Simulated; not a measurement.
# AlN: Re on a Al site, part 2 of 4

Aim: put Re on a Al site into a supercell of AlN, relax it, and see where its spin, its levels and any extra charge sit.

DFT PBE, scalar-relativistic, plane waves, PAW.

### 4 The neutral defect

The input, input.yaml:

```yaml
crystal:
  lattice:
    - [-4.968174, 2.868376, 4.187563]
    - [4.968174, -2.868376, 4.187563]
    - [4.968174, 8.605129, -4.187563]
  atoms:
    - { symbol: Re, position: [0.5416442416, 0.3744695444, 0.1665862401], spin: 0.2 }
    - { symbol: Al, position: [0.0417271959, 0.8743463239, 0.166635778] }
    - { symbol: Al, position: [0.8785625092, 0.2053891205, 0.3347051114] }
    - { symbol: Al, position: [0.374401444, 0.7117509895, 0.3366585455] }
    - { symbol: Al, position: [0.2083838974, 0.0417251346, 0.5006475413] }
    - { symbol: Al, position: [0.7090959832, 0.5443615277, 0.5040510703] }
    - { symbol: Al, position: [0.5412777238, 0.874942651, 0.6668525433] }
    - { symbol: Al, position: [0.0410890727, 0.3747558192, 0.666466309] }
    - { symbol: Al, position: [0.8743766531, 0.7077031158, 0.8326719571] }
    - { symbol: Al, position: [0.3717136551, 0.2069797228, 0.829227613] }
    - { symbol: Al, position: [0.2042531105, 0.5415877893, -0.0033774857] }
    - { symbol: Al, position: [0.7106200301, 0.0373729646, -0.0014475648] }
    - { symbol: Al, position: [0.123636082, 0.2913618934, 0.166633399] }
    - { symbol: Al, position: [0.624597834, 0.7923473987, 0.1666233418] }
    - { symbol: Al, position: [0.4581279321, 0.124485201, 0.3343658621] }
    - { symbol: Al, position: [0.9593031728, 0.6256786271, 0.3343452941] }
    - { symbol: Al, position: [0.7918149735, 0.958164063, 0.5006058408] }
    - { symbol: Al, position: [0.2917947462, 0.4582110385, 0.5005704058] }
    - { symbol: Al, position: [0.1249587707, 0.7911192216, 0.6666716408] }
    - { symbol: Al, position: [0.6249374181, 0.2911758207, 0.6666577324] }
    - { symbol: Al, position: [0.457808044, 0.6241931908, 0.8327097619] }
    - { symbol: Al, position: [0.9579172544, 0.124176959, 0.8327180487] }
    - { symbol: Al, position: [0.7917055493, 0.4579897938, -0.0010876859] }
    - { symbol: Al, position: [0.2904798671, 0.9567324288, -0.0010631901] }
    - { symbol: "N", position: [0.2797346608, 0.1122962427, 0.1666614758] }
    - { symbol: "N", position: [0.8038614608, 0.6364756493, 0.166635502] }
    - { symbol: "N", position: [0.6258850936, 0.9579197033, 0.3343216524] }
    - { symbol: "N", position: [0.1257597334, 0.4578864254, 0.3343167581] }
    - { symbol: "N", position: [0.9573834576, 0.7917212606, 0.5009993641] }
    - { symbol: "N", position: [0.4586538496, 0.2930932012, 0.500989064] }
    - { symbol: "N", position: [0.2911505722, 0.6249354802, 0.6666171085] }
    - { symbol: "N", position: [0.7911821958, 0.1249732422, 0.6666640249] }
    - { symbol: "N", position: [0.623041061, 0.4574487855, 0.8322906079] }
    - { symbol: "N", position: [0.1244876419, 0.9587678039, 0.8323384431] }
    - { symbol: "N", position: [0.9582159879, 0.290195278, -0.0010481995] }
    - { symbol: "N", position: [0.4582845032, 0.7903464859, -0.0010066306] }
    - { symbol: "N", position: [0.3656471255, 0.5504056446, 0.1666548958], spin: 0.2 }
    - { symbol: "N", position: [0.8731329963, 0.0429637595, 0.1666545644] }
    - { symbol: "N", position: [0.7169223772, 0.3749234036, 0.3425448947], spin: 0.2 }
    - { symbol: "N", position: [0.2093272233, 0.876075771, 0.3359700531] }
    - { symbol: "N", position: [0.0427844952, 0.2077996651, 0.5012318114] }
    - { symbol: "N", position: [0.5417938499, 0.7085916319, 0.500897994] }
    - { symbol: "N", position: [0.3747881498, 0.0404233493, 0.6656225022] }
    - { symbol: "N", position: [0.8756947665, 0.5413585618, 0.667657733] }
    - { symbol: "N", position: [0.7082972932, 0.8732543133, 0.8320260258] }
    - { symbol: "N", position: [0.2075902304, 0.3743577774, 0.8323848637] }
    - { symbol: "N", position: [0.0400423084, 0.706742493, -0.0026584803] }
    - { symbol: "N", position: [0.5413112991, 0.1992219345, -0.0092728314], spin: 0.2 }
magnetization:
  spin_polarized: true
basis:
  ecutwfc: 420
  fft_grid_basis: typed
kpoints:
  mp_grid: { grid: [2, 2, 2] }
hamiltonian:
  xc: pbe
  pseudopotentials: { kind: paw }
scf:
  occupations: { method: gaussian, width: 0.05 }
output:
  forces: true
  stress: false
  eigenvalues: true
  bader: true
  write_density: true
  volumetric_format: npy
  populations: true
```

Command:

```sh
$ dft run input.yaml --threads 4 --pin off --max-ram 10240MiB --backend cpu --events-out ev --progress --plain --runs-dir out
```

The log of the run:

```text
Warning: RAYON_NUM_THREADS=4 ignored (pool sized by the plan → 4); use --threads N
Engine: dft, aarch64-unknown-linux-gnu
Pseudopotentials: kind: paw
Pseudopotential: Re, paw, valence charge 15, recommended cutoff 420 eV (normal), Re.paw
Pseudopotential: Al, paw, valence charge 3, recommended cutoff 420 eV (normal), Al.paw
Pseudopotential: N, paw, valence charge 5, recommended cutoff 420 eV (normal), N.paw
Functional definition: PBE
  parameter kappa = 0.804
  parameter beta = 0.06672455060314922
  exchange = pbe_x(kappa = kappa, mu = beta*pi^2/3)
  correlation = pbe_c(beta = beta)
Crystal: 48 atoms, lattice volume = 477.402 Å³
Basis set: ecut = 420 eV, 9295 PW (Γ), exchange–correlation on 96×96×150 points (8 copies of the dense FFT grid, shifted against one another)
Bands: 151, of which v1, the nominal top of the filled ones, is band 102 counted from 1 (101 counted from 0)
Symmetry: 1 space group operations
Space group: P1 (ITA 1), of the structure as read, at distance tolerance 7.8e-5 Å
Magnetic group: BNS 1.1 (UNI 1), of the structure as read, at distance tolerance 7.8e-5 Å
k-points: 8
Non-local potential: Re, projectors of the file, l = 0: 3, l = 1: 2, l = 2: 2, l = 3: 1
Non-local potential: Al, projectors of the file, l = 0: 2, l = 1: 2, l = 2: 1
Non-local potential: N, projectors of the file, l = 0: 2, l = 1: 2, l = 2: 1
PAW form: soft (Blöchl's): semilocal exchange-correlation on the pseudo side does not see the compensation charge
PAW one-centre angular grid: Re, 590 points (default); XC on 64 Gauss nodes
PAW one-centre angular grid: Al, 110 points (default); XC on 64 Gauss nodes
PAW one-centre angular grid: N, 110 points (default); XC on 64 Gauss nodes
Initial density: superposition of atomic densities (chi_scale 0.1, normalization cell, long waves kept (reshape's long-wave potential 0.27 eV rms))
Starting moments: Σ|m| = 0.8 μB on 4 of 48 sites
Initial wavefunctions: pseudopotential atomic-orbital guess
Functional: x = pbe(κ = 0.804, μ = 0.2195149727645171), c = pbe(β = 0.06672455060314922)
SCF iter   1: F=—  HF=-32512.612938 eV  |F-HF|=—  |Δ(HF+E_count)|=         —  Δρ=6.60e-2 (↑6.51e-2 ↓6.60e-2)  dr2=1.01e2  dr2_m=7.03e-2  M=0.000 μB ∫|m|=0.060 μB  β_m=0.30  ethr=3.10e-3  ⟨swp⟩=5.9  Hψ=10099  notcnv=0  defer=291
Mixer restart at iter 1: flushing history
preconditioner: auto → Resta (q_TF=auto, 2.368 Å⁻¹)  ε∞=3.8  [insulator: Δε(μ)=0.547 eV  Ē_g=14.180 eV  σ=0.050 eV  W_gap=1.00  n_scr=104 (ndim 8)  ℏωp=23.8 eV  f_vac=0.000  D(μ)=0.00/eV (n_scr^D=0)  ε∞_Penn≈3.8]
spin=Collinear: Resta preconditioning applied to the charge; magnetization (m = ρ↑ − ρ↓) channel mixes plain (no charge-response kernel on spin).
SCF iter   2: F=—  HF=-32497.432464 eV  |F-HF|=—  |Δ(HF+E_count)|=    1.52e1  Δρ=3.36e-2 (↑3.24e-2 ↓3.36e-2)  dr2=2.66e1  dr2_m=3.51e-2  M=0.000 μB ∫|m|=0.049 μB  β_m=0.44  ethr=3.10e-3  ⟨swp⟩=2.6  Hψ=4386  notcnv=0  defer=715
[... 30 lines left out ...]
iteration 31: the SCF's residuals had fallen too slowly under its mixing. It goes on by minimising its free energy, and can end on another state than longer mixing would; under `scf.algorithm: density_mixing` no SCF does so, but by `scf.convergence.dm_fallback`
[... 1 line left out ...]
SCF iter  33: F=—  HF=-32500.421323 eV  |F-HF|=—  |Δ(HF+E_count)|=   3.93e-7  Δρ=1.98e-6 (↑1.50e-6 ↓1.98e-6)  dr2=9.21e-8  dr2_m=6.20e-9  M=0.000 μB ∫|m|=1.166 μB  ethr=3.30e-12  ⟨swp⟩=1.2  Hψ=7775  notcnv=0
SCF iter  34: F=-32500.421323 eV  HF=-32500.421323 eV  |F-HF|=6.73e-9  |Δ(HF+E_count)|=   9.25e-9  Δρ=5.12e-7 (↑4.93e-7 ↓5.12e-7)  dr2=7.54e-9  dr2_m=1.76e-10  M=0.000 μB ∫|m|=1.165 μB  ethr=3.30e-12  ⟨swp⟩=1.0  Hψ=6553  notcnv=0
SCF iter  35: F=-32500.421323 eV  HF=-32500.421323 eV  |F-HF|=6.75e-9  |Δ(HF+E_count)|=  3.64e-12  Δρ=5.12e-7 (↑4.93e-7 ↓5.12e-7)  dr2=7.54e-9  dr2_m=1.76e-10  M=0.000 μB ∫|m|=1.165 μB  ethr=3.30e-12  ⟨swp⟩=1.0  Hψ=6553  notcnv=0
SCF 1 converged in 35 iterations: F = -32500.421323 eV  dr2 = 7.54e-9
at 13 of the mixer's solves, the last at iteration 25, it left a direction of its history that read negative out of its fit and stepped the other way along it
WARN: the net moment that the starting moments add up to was not kept: the SCF closed with a net magnetisation of 0.0e0 μB in size, at most 0.1 of the 0.8 μB that the starting moments add up to as vectors. Its absolute magnetisation is 1.2e0 μB, where they sum to 0.8 μB in size (4 sites): that figure counts also what cancels out within the cell. The system's net moment may be that small; this SCF shows only that its start led to no larger one. To try another start: change the starting moments (crystal.atoms[].spin, magnetization.per_species, magnetization.initial_magnetization, or on a non-collinear deck that types none of these the spinor_matrix: blocks that start its atoms; where the total moment is fixed, keep their sum and leave initial_magnetization as it is; typed ones take the place of any that the run laid by itself, positive ones on a crystal's lanthanoids without a Hubbard term where scf.initial_density.shell_occupations: [] is typed); see also scf.mixing.spin_hold.
SCF converged after 35 iterations
Magnetization: 0.0000 μB (102.0000 up, 102.0000 down)
Absolute magnetization: 1.2063 μB (∫|ρ↑−ρ↓|, with the PAW one-centre terms)
Spin contamination: 0.5795 ħ² per cell (⟨S²⟩ above its minimum at these occupations)
Per-site moments (μB) at R_I (Å): [(5.5048180559865405e-5, 0.8311945355995338), (2.325340733244792e-7, 0.7972757962073876), (-1.1327752562396201e-6, 0.7826012945277981), (-9.142018170938558e-7, 0.7794983950099578), (-9.570175974421137e-8, 0.7816650635396463), (-1.3177647662073492e-6, 0.781511016980716), (-8.548867114631013e-7, 0.7855942308905796), (4.3316008335908176e-7, 0.785656502962395), (2.3889806999440163e-7, 0.7816770171208526), (3.659545061880728e-6, 0.7815410672718273), (1.0145822754419566e-6, 0.7794196825885377), (4.258577468529363e-6, 0.7826026590487176), (0.0004565377764085556, 0.7895843116021691), (-0.00045823163150317, 0.7894674364117026), (0.0005302601925417326, 0.7903415566951232), (-0.0005348010538597684, 0.7903085445452687), (-0.00012528677331567138, 0.7856797251170429), (0.0001248699602643764, 0.7855989370192075), (1.3482005203270126e-7, 0.7865370367974448), (-3.852887069218968e-7, 0.7867069401951958), (-0.00012510093011023517, 0.7855990250828826), (0.00012613595089244414, 0.7856059479417299), (-0.0005305438398512197, 0.7903861789995843), (0.0005355972818131544, 0.7901898968325005), (0.03312467477185268, 0.79293126550652), (-0.03317625275163399, 0.7930070637888518), (0.00011584696050815296, 0.7862859005211511), (-0.00011735828885608466, 0.7862067597602291), (0.0006116664844560779, 0.7856797251170429), (-0.0006115171560808022, 0.7855989370192075), (4.975679623821415e-7, 0.7865370367974448), (-2.781737900103539e-7, 0.7867069401951958), (0.0006214367295813445, 0.7855990250828826), (-0.0006214243353912864, 0.7856059479417299), (-0.0001306621806953758, 0.7861470035912173), (0.00013198922016880194, 0.7862738819157987), (-3.722018282106797e-8, 0.7848059202205853), (-1.7481403857470694e-6, 0.7826012945277981), (-5.61083204720417e-7, 0.7836909439822025), (-8.240134841502651e-6, 0.7794983950099578), (-9.648323478446242e-7, 0.7826215954773649), (-4.7786010419048465e-6, 0.7846478391815661), (4.762202927112594e-6, 0.7815410672718273), (-3.0436803841718754e-6, 0.781511016980716), (3.799130971123624e-6, 0.7826026590487176), (2.8547686893929657e-6, 0.7845753534450733), (-3.0141881622150716e-7, 0.7794196825885377), (3.0569392174378916e-6, 0.7837833130337752)]
Free energy (F): -32500.421323 eV
Harris-Foulkes:  -32500.421323 eV  (|F-HF|=6.75e-9)
Internal energy: -32500.421323 eV  (E = F + TS)
E sigma→0 (E₀):  -32500.421323 eV
Fermi energy:    11.547110 eV
--- Per-component energies (eV) ---
  E_band       = 282.978949
  E_kinetic    = 4370.945519
  E_local      = -7141.609276  (includes V_loc(G=0)·N_el)
  E_nonlocal   = 1356.857681
  E_hartree    = 2633.611517
  E_xc         = -2815.452513
  E_vxc        = -2877.454538  (∫ρ·V_xc dr)
  E_paw        = -22470.176675  (= ΣΔE_a)
  E_vpaw       = -692.988017  (= ΣTr[D̂ρ^β])
  E_aug_tail   = 0.002275  (compensation charges beyond the density's cutoff)
  E_ewald      = -8434.599851
  E_smearing   = -0.000000  (= −TS)
  E_closure    = -0.000000  (closes the sum)
  Σ components = -32500.421323   (vs F -32500.421323, Δ=0.00e0)
--- Forces (eV/Å), atoms counted from 1 ---
  atom   1  Re     0.03077750    -0.00771839    -0.00282621
  atom   2  Al     0.00281795     0.00465775     0.00145215
  atom   3  Al     0.00043111    -0.00709949     0.00527872
  atom   4  Al    -0.00566549    -0.00239298    -0.00294410
  atom   5  Al    -0.00268083    -0.00718208    -0.00095974
  atom   6  Al     0.00037479    -0.01179154     0.00108126
  atom   7  Al    -0.00570668    -0.00310788     0.00475135
  atom   8  Al    -0.00552684    -0.00290825    -0.00254352
  atom   9  Al    -0.00040218     0.00124301    -0.00303364
  atom  10  Al     0.00472153     0.01022377     0.00293455
  atom  11  Al    -0.00387557     0.01290308     0.00474903
  atom  12  Al     0.01107221     0.00689708    -0.00012098
  atom  13  Al     0.00440448     0.00619563     0.00112227
  atom  14  Al     0.00000478     0.00560763     0.00310317
  atom  15  Al    -0.00996760     0.00014164    -0.00163554
  atom  16  Al    -0.01052997     0.00057439     0.00008193
  atom  17  Al    -0.00568822    -0.00999302    -0.00161789
  atom  18  Al    -0.00797613    -0.01231716     0.00146521
  atom  19  Al     0.00325472    -0.01021395     0.00072915
  atom  20  Al    -0.00010215    -0.00384792    -0.00112656
  atom  21  Al     0.00364125     0.00933905     0.00054550
  atom  22  Al     0.00773289     0.00062980     0.00408325
  atom  23  Al     0.00064991     0.00802202    -0.00669642
  atom  24  Al     0.00394505     0.01273785     0.00167296
  atom  25  N     -0.00302110    -0.00347457    -0.02569471
  atom  26  N     -0.00573874    -0.00107599     0.01888744
  atom  27  N      0.00543547     0.00297605    -0.00016918
  atom  28  N      0.00030478     0.00517874     0.00089353
  atom  29  N      0.00414499     0.00681422     0.00485923
  atom  30  N      0.00110107     0.00730728    -0.00500787
  atom  31  N      0.00626017     0.00540845    -0.00016949
  atom  32  N      0.00077524     0.00270688    -0.00000988
  atom  33  N     -0.00188176    -0.00160939     0.00655651
  atom  34  N     -0.00258944    -0.00726326    -0.00918519
  atom  35  N     -0.00177833    -0.00681419     0.00062426
  atom  36  N     -0.00598680    -0.01210598    -0.00382650
  atom  37  N     -0.01595519     0.00451873     0.00137288
  atom  38  N     -0.00288855    -0.00436383     0.00326709
  atom  39  N      0.00170109    -0.00701440     0.00046912
  atom  40  N      0.00294609     0.00838130     0.00248636
  atom  41  N      0.00136461     0.00704957     0.00316387
  atom  42  N      0.00994033     0.01242014    -0.00155799
  atom  43  N      0.00295287     0.00356377    -0.00629551
  atom  44  N      0.00013802     0.00350110     0.00503514
  atom  45  N     -0.00178965     0.00150250    -0.00035663
  atom  46  N     -0.00293507    -0.01204488    -0.00217622
  atom  47  N     -0.00835653    -0.01173660     0.00228819
  atom  48  N      0.00013117    -0.00441350    -0.00499674
  max |Σ_I F_I| component: 1.87e-5 eV/Å
--- Band table (eV; the first three rows and the last of 16) ---
[... 4 lines left out ...]
--- Löwdin populations: 48 sites ---
  site symbol       q [e]    m [muB]
     0     Re     14.1287     0.0001
     1     Al      1.8695     0.0000
     2     Al      1.8860     0.0000
     3     Al      1.8859    -0.0000
     4     Al      1.8786     0.0000
     5     Al      1.8846    -0.0000
     6     Al      1.8749    -0.0000
     7     Al      1.8749     0.0000
     8     Al      1.8786     0.0000
     9     Al      1.8846     0.0000
    10     Al      1.8859     0.0000
    11     Al      1.8860     0.0000
    12     Al      1.8928    -0.0014
    13     Al      1.8927     0.0013
    14     Al      1.8915    -0.0010
    15     Al      1.8915     0.0009
    16     Al      1.8809    -0.0010
    17     Al      1.8808     0.0010
    18     Al      1.8795     0.0000
    19     Al      1.8795    -0.0000
    20     Al      1.8808    -0.0010
    21     Al      1.8808     0.0010
    22     Al      1.8915     0.0010
    23     Al      1.8915    -0.0009
    24      N      5.9853     0.0382
    25      N      5.9854    -0.0383
    26      N      6.0426     0.0002
    27      N      6.0425    -0.0002
    28      N      6.0441     0.0007
    29      N      6.0442    -0.0007
    30      N      6.0444     0.0000
    31      N      6.0443    -0.0000
    32      N      6.0442     0.0008
    33      N      6.0442    -0.0008
    34      N      6.0427    -0.0002
    35      N      6.0426     0.0002
    36      N      5.9166     0.0000
    37      N      6.0454    -0.0000
    38      N      5.9185     0.0000
    39      N      6.0479    -0.0000
    40      N      6.0473    -0.0000
    41      N      6.0467    -0.0000
    42      N      6.0488     0.0000
    43      N      6.0488    -0.0000
    44      N      6.0474     0.0000
    45      N      6.0467     0.0000
    46      N      6.0479     0.0000
    47      N      5.9184    -0.0000
  spilling = 0.009612 (of n_electrons = 204.000000)
--- Bader charges: 48 sites ---
  site symbol  charge [e]  shift [e]    m [muB]
     0     Re      1.2162     0.0028     0.0001
     1     Al      2.4769     0.0011     0.0000
     2     Al      2.4681     0.0012     0.0000
     3     Al      2.4681     0.0012     0.0000
     4     Al      2.4662     0.0011     0.0000
     5     Al      2.4688     0.0011     0.0000
     6     Al      2.4665     0.0010     0.0000
     7     Al      2.4665     0.0010     0.0000
     8     Al      2.4662     0.0011     0.0000
     9     Al      2.4687     0.0012     0.0000
    10     Al      2.4681     0.0012     0.0000
    11     Al      2.4681     0.0012     0.0000
    12     Al      2.4631     0.0011     0.0009
    13     Al      2.4632     0.0011    -0.0009
    14     Al      2.4628     0.0011     0.0010
    15     Al      2.4628     0.0011    -0.0010
    16     Al      2.4653     0.0010    -0.0002
    17     Al      2.4653     0.0010     0.0002
    18     Al      2.4651     0.0010     0.0000
    19     Al      2.4651     0.0010     0.0000
    20     Al      2.4652     0.0010    -0.0002
    21     Al      2.4653     0.0010     0.0002
    22     Al      2.4628     0.0011    -0.0010
    23     Al      2.4628     0.0011     0.0010
    24      N     -2.3017     0.0022     0.0598
    25      N     -2.3017     0.0022    -0.0599
    26      N     -2.4616     0.0010    -0.0001
    27      N     -2.4614     0.0010     0.0001
    28      N     -2.4630     0.0010    -0.0011
    29      N     -2.4630     0.0010     0.0011
    30      N     -2.4651     0.0010     0.0000
    31      N     -2.4648     0.0010     0.0000
    32      N     -2.4630     0.0010    -0.0011
    33      N     -2.4632     0.0010     0.0011
    34      N     -2.4617     0.0010     0.0001
    35      N     -2.4616     0.0010     0.0000
    36      N     -2.1706     0.0011     0.0000
    37      N     -2.4629     0.0011     0.0000
    38      N     -2.1710     0.0010     0.0000
    39      N     -2.4617     0.0011     0.0000
    40      N     -2.4672     0.0011     0.0000
    41      N     -2.4686     0.0011     0.0000
    42      N     -2.4672     0.0011     0.0000
    43      N     -2.4673     0.0011     0.0000
    44      N     -2.4674     0.0011     0.0000
    45      N     -2.4686     0.0011     0.0000
    46      N     -2.4620     0.0011     0.0000
    47      N     -2.1709     0.0010     0.0001
  estimated error of the sums over rays = 6.6e-4 e
```

It took 5.6 min on 4 threads of Arm Neoverse V2, shared host; peak memory 3.5 GiB.

Density of the defect cell less that of the perfect one in a lattice plane of the grid's cell (edges 7.10 and 7.10 Å, at 0.167 of the third edge), which holds Re and Al and N.

Ten even steps from ' ' (-0.63 e/Å³) to '@' (6.73 e/Å³):
```
                                                
                                                
                                                
                                                
                                      ........  
                                      ........  
                ......                  ......  
              ......                      ..    
            ......        ......                
            ....        ..::::....              
                      ..==####==::..            
                    ..==%%@@@@**::..            
                  ..::**@@@@@@++....            
                  ..::==####==....              
                    ....::::....                
                      ......                    
          ..                                    
        ......                                  
        ........                                
        ........                                
```
Columns run along the first of these edges and rows up along the second, over one cell in 24 and 20 even steps from the bottom left corner. Atoms in the plane (fractional): Re at (0.54, 0.37), Al at (0.04, 0.87), Al at (0.12, 0.29), Al at (0.62, 0.79), N at (0.28, 0.11), N at (0.80, 0.64), N at (0.37, 0.55), N at (0.87, 0.04).

[end of part 2 of 4]
